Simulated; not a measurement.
# BAs: rattled cells, part 2 of 2

Aim: for BAs, see what random moves of the atoms cost.

DFT PBE, scalar-relativistic, plane waves, PAW. The steps go on from the part before.

## Step 10: rms move = 0.055 Å

Input file input.yaml:

```yaml
crystal:
  lattice:
    - [4.777, 0.0, 0.0]
    - [0.0, -4.777, 0.0]
    - [0.0, 0.0, -4.777]
  atoms:
    - { symbol: B, position: [-0.0100844733, 0.492182672, 0.5059144418] }
    - { symbol: B, position: [0.5028105821, -0.0046396265, 0.5028388069] }
    - { symbol: B, position: [0.4996350691, 0.4935483883, -0.0007148464] }
    - { symbol: B, position: [0.0084005997, 0.0108438308, -0.01399857] }
    - { symbol: As, position: [0.7488984306, 0.7426329046, 0.7515673561] }
    - { symbol: As, position: [0.2448307145, 0.2597249663, 0.7466665377] }
    - { symbol: As, position: [0.2560895316, 0.7608115823, 0.2523009831] }
    - { symbol: As, position: [0.7494195457, 0.2448952823, 0.2554252907] }
basis:
  ecutwfc: 420
kpoints:
  mp_grid: { grid: [6, 6, 6] }
hamiltonian:
  xc: pbe
scf:
  occupations: { method: gaussian, width: 0.05 }
output:
  forces: true
  stress: true
  eigenvalues: true
```

Started as:

```sh
> dft run input.yaml --threads 2 --pin off --max-ram 5120MiB --backend cpu --events-out ev --progress --plain --runs-dir out
```

What it wrote, cut to the lines that bear on the results:

```text
Warning: RAYON_NUM_THREADS=2 ignored (pool sized by the plan → 2); use --threads N
[...]
Pseudopotentials: kind: paw
Pseudopotential: B, paw, valence charge 3, recommended cutoff 420 eV (normal), B.paw
Pseudopotential: As, paw, valence charge 15, recommended cutoff 420 eV (normal), As.paw
Functional definition: PBE
[...]
Crystal: 8 atoms, lattice volume = 109.010 Å³
Basis set: ecut = 420 eV, 2103 PW (Γ), exchange–correlation on 64×64×64 points (8 copies of the dense FFT grid, shifted against one another)
Bands: 44, of which v1, the nominal top of the filled ones, is band 36 counted from 1 (35 counted from 0)
Symmetry: 1 space group operations
Space group: P1 (ITA 1), of the structure as read, at distance tolerance 4.8e-5 Å
k-points: 112 of 216 (time reversal used)
[...]
SCF iter   6: F=-20048.186603 eV  HF=-20048.186603 eV  |F-HF|=1.39e-8  |Δ(HF+E_count)|=   3.94e-7  Δρ=4.09e-6  dr2=2.17e-8  ethr=1.39e-10  ⟨swp⟩=7.0  Hψ=19787  notcnv=0
[...]
SCF converged after 6 iterations
Free energy (F): -20048.186603 eV
[...]
E sigma→0 (E₀):  -20048.186603 eV
Fermi energy:    11.780305 eV
[...]
--- Forces (eV/Å), atoms counted from 1 ---
  atom   1  B      0.58281026    -1.01313842     0.87394367
  atom   2  B     -0.13406465    -0.38943398    -0.27182977
  atom   3  B     -0.06482112    -0.54377539    -0.61191126
  atom   4  B     -0.66816713     0.86436720    -1.10046917
  atom   5  As     0.13907846    -0.55979334    -0.29132353
  atom   6  As     0.88784823     0.60252825     0.14379881
  atom   7  As    -0.83000564     1.00329582     0.47326808
  atom   8  As     0.08732100     0.03596035     0.78453073
[...]
--- Stress (GPa, compression-positive) ---
        3.342569      -0.755693      -0.679317
       -0.755693       3.203616      -0.263000
       -0.679317      -0.263000       3.299779
  P = ⅓ Tr σ = 3.2820 GPa (32.820 kbar)
--- Band table (eV; the first three rows and the last of 112) ---
[...]
```

Run time: 85 s. Hardware: 2 threads of AMD EPYC (Zen 3), shared host; peak memory 0.63 GiB.

## Step 11: Changed: xc revpbe, lower_state_search standard

Changes to input.yaml since step 10:

```diff
@@ -19,8 +19,9 @@
 hamiltonian:
-  xc: pbe
+  xc: revpbe
 scf:
   occupations: { method: gaussian, width: 0.05 }
+  lower_state_search: standard
 output:
   forces: true
+  eigenvalues: true
   stress: true
-  eigenvalues: true
```

Started as:

```sh
> dft run input.yaml --threads 2 --pin off --max-ram 5120MiB --backend cpu --events-out ev --progress --plain --runs-dir out
```

What it wrote, cut to the lines that bear on the results:

```text
Warning: RAYON_NUM_THREADS=2 ignored (pool sized by the plan → 2); use --threads N
[...]
[... 3 set-up lines as earlier in the session ...]
Functional definition: revPBE
[...]
Crystal: 8 atoms, lattice volume = 109.010 Å³
Basis set: ecut = 420 eV, 2103 PW (Γ), exchange–correlation on 64×64×64 points (8 copies of the dense FFT grid, shifted against one another)
Bands: 44, of which v1, the nominal top of the filled ones, is band 36 counted from 1 (35 counted from 0)
[... 2 set-up lines as earlier in the session ...]
k-points: 112 of 216 (time reversal used)
[...]
SCF iter   6: F=-20068.003753 eV  HF=-20068.003753 eV  |F-HF|=4.36e-8  |Δ(HF+E_count)|=   1.48e-6  Δρ=5.31e-6  dr2=4.18e-8  ethr=1.39e-10  ⟨swp⟩=6.5  Hψ=21747  notcnv=0
[...]
SCF converged after 6 iterations
Free energy (F): -20068.003753 eV
[...]
E sigma→0 (E₀):  -20068.003753 eV
Fermi energy:    11.876604 eV
[...]
--- Forces (eV/Å), atoms counted from 1 ---
  atom   1  B      0.58979306    -1.02601983     0.88882724
  atom   2  B     -0.13488338    -0.39519706    -0.28210593
  atom   3  B     -0.06601054    -0.54567113    -0.62043357
  atom   4  B     -0.67647802     0.87424594    -1.10857020
  atom   5  As     0.14080654    -0.56794997    -0.29898169
  atom   6  As     0.90287731     0.60540942     0.15097729
  atom   7  As    -0.84443363     1.01589754     0.47651667
  atom   8  As     0.08831934     0.03929415     0.79377053
[...]
--- Stress (GPa, compression-positive) ---
        5.340449      -0.777900      -0.708929
       -0.777899       5.198858      -0.268282
       -0.708929      -0.268282       5.298362
  P = ⅓ Tr σ = 5.2792 GPa (52.792 kbar)
--- Band table (eV; the first three rows and the last of 112) ---
[...]
```

It took 77 s on 2 threads of AMD EPYC (Zen 3), shared host; peak memory 0.63 GiB.

| run | ending | energy change | pressure (GPa) | gap (eV) | force (eV/Å) | cycles | time |
| --- | --- | --- | --- | --- | --- | --- | --- |
| step 10 | converged | - | 3.3 | 0.95 | 1.55 | 6 | 85 s |
| variant | converged | not comparable | 5.3 | 0.98 | 1.57 | 6 | 77 s |

After a change of functional the difference of the totals has no physical meaning; the pressure goes from 3.3 to 5.3 GPa and the gap on the mesh goes from 0.95 to 0.98 eV. The search for lower states changed too.

## Step 12: The scan collected

Collected from the runs (energy zero: the undisturbed cell):

| rms move (Å) | ΔE (meV/atom) | largest force (eV/Å) | shortest distance (Å) | pressure (GPa) | gap on the mesh (eV) |
| --- | --- | --- | --- | --- | --- |
| 0.000 | 0.0 | 0.00 | 2.07 | 2.8 | 1.19 |
| 0.055 | 26.9 | 1.55 | 2.00 | 3.3 | 0.95 |
| 0.251 | 930.9 | 13.36 | 1.64 | 25.6 | 0.11 |
| 0.404 | 1294.7 | 16.08 | 1.63 | 19.2 | 0.00 |
| 0.548 | 4292.1 | 78.48 | 1.19 | 82.0 | 0.00 |
| 0.626 | 2000.6 | 14.65 | 1.57 | 40.2 | 0.00 |

Where the gap reads zero, the mesh chosen for the insulator is on the coarse side.

## Step 13: Summary of results

What follows sums up all 2 parts.

```
                                                                                                                   quantity                                                                                            value
                                                                                                             costliest cell                                                        4292.1 meV/atom at an rms move of 0.548 Å
step 6, run with basis.precision f64, xc_grid 2, eigensolver.kind davidson, accuracy low, ecutwfc left out (against step 5)                                                                                     0.0 meV/atom
                                                                          step 8, run with ecutwfc 51.4 Ry (against step 7)                                                                                    -1.3 meV/atom
                                                 step 11, run with xc revpbe, lower_state_search standard (against step 10)  converged; the pressure goes from 3.3 to 5.3 GPa; the gap on the mesh goes from 0.95 to 0.98 eV
```

What this shows: The cost runs from 26.9 to 4292.1 meV/atom. Energy over the square of the rms move lies between 5.1 and 14.8 eV/Å² per atom; a harmonic solid under isotropic random moves would keep it roughly constant, while strain and close contacts change it. The gap on the mesh, 1.19 eV at the start, reads zero at rms move = 0.404. Where forces pass 15 eV/Å atoms stand far too close, the PAW spheres overlap strongly and those numbers are rough.
